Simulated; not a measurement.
# Sn2Pt: a shear that moves c along a

A series on Sn2Pt: a shear that moves c along a, +0 to +4.5 %; the cell is held and the atoms relax. Wanted: energy, stress and any gap along the series.

The COD entry's cell or inner coordinates are ideal or old and differ from later refinements, so a difference from it is no clean test against experiment.

Program: an electronic-structure code. Level of theory: DFT r2SCAN, scalar-relativistic, plane waves, PAW. These are calculated values, not measurements.

## Step 1: Starting point

The structure is cubic, space group Fm-3m (No. 225). The conventional cell has a = 6.425 Å, b = 6.425 Å, c = 6.425 Å, α = 90.00°, β = 90.00°, γ = 90.00°. Sn (site symmetry -43m) is surrounded by 4 Pt at 2.78 Å. Pt (site symmetry m-3m) is surrounded by 8 Sn at 2.78 Å.

Structure file:

```xyz
3
Lattice="0.0000 3.2125 3.2125 3.2125 0.0000 3.2125 3.2125 3.2125 0.0000" Properties=species:S:1:pos:R:3 pbc="T T T"
Sn    1.6062    1.6062    1.6062
Sn    4.8187    4.8187    4.8187
Pt    0.0000    0.0000    0.0000
```

The structure comes from the Crystallography Open Database.

## Step 2: Probe: one point at the start

input.yaml

```yaml
crystal:
  lattice:
    - [0.0, 3.2125, 3.2125]
    - [3.2125, 0.0, 3.2125]
    - [3.2125, 3.2125, 0.0]
  atoms:
    - { symbol: Sn, position: [0.25, 0.25, 0.25] }
    - { symbol: Sn, position: [0.75, 0.75, 0.75] }
    - { symbol: Pt, position: [0.0, 0.0, 0.0] }
basis:
  ecutwfc: 500
kpoints:
  mp_grid: { grid: [6, 6, 6] }
hamiltonian:
  xc: r2scan
scf:
  occupations: { method: gaussian, width: 0.1 }
output:
  forces: true
  stress: true
  eigenvalues: true
```

The run is started by

```sh
dft run input.yaml --threads 1 --pin off --max-ram 2560MiB --backend cpu --events-out ev --progress --plain --runs-dir out
```

The log of the run, shortened:

```text
[...]
SCF converged after 7 iterations
Free energy (F): -24615.321259 eV
[...]
E sigma→0 (E₀):  -24615.314110 eV
Entropy (-TS):   -0.014297 eV (-4.766 meV/atom)
Fermi energy:    14.574126 eV
[...]
--- Forces (eV/Å), atoms counted from 1 ---
  atom   1  Sn     0.00000000     0.00000000     0.00000000
  atom   2  Sn     0.00000000     0.00000000    -0.00000000
  atom   3  Pt    -0.00000000    -0.00000000    -0.00000000
[...]
--- Stress (GPa, compression-positive) ---
        2.265682      -0.000000       0.000000
       -0.000000       2.265682       0.000000
        0.000000       0.000000       2.265682
  P = ⅓ Tr σ = 2.2657 GPa (22.657 kbar)
--- Band table (eV; the first three rows and the last of 16) ---
  k-point 0: bands = ["-86.6375", "-40.2641", "-40.2641", "-40.2641", "-8.2080", "-8.2080", "-8.0992", "-8.0992", "-8.0992", "-7.9466", "-7.9466", "-7.9466", "-7.8208", "-7.8208", "2.1865", "8.9051", "8.9051", "8.9051", "10.6297", "10.6297", "11.8500", "17.0833", "17.0833", "17.0833", [...]
[...]
```


Read-out: pressure 2.3 GPa, largest force 0.00 eV/Å, gap on this mesh none (metal). By this gap the next run takes a mesh of 12×12×12.

(Part 1 of 3 ends here.)

Cost: 6 timed runs behind this (inputs of 3 to 6 atoms; 1 unconverged or failed) lasted 5.1 s to 7.1 min of wall time each (median 4.1 min), on one thread of Arm Neoverse V2. Among them: r2SCAN single point (2 runs, 3 to 6 atoms), 5.1 to 56 s each; r2SCAN cell relaxation (3 atoms), 86 s; r2SCAN relaxation (2 runs, 6 atoms), 7 to 7.1 min each. This isn't a like-for-like benchmark. The hosts were shared, and the program was a development build.
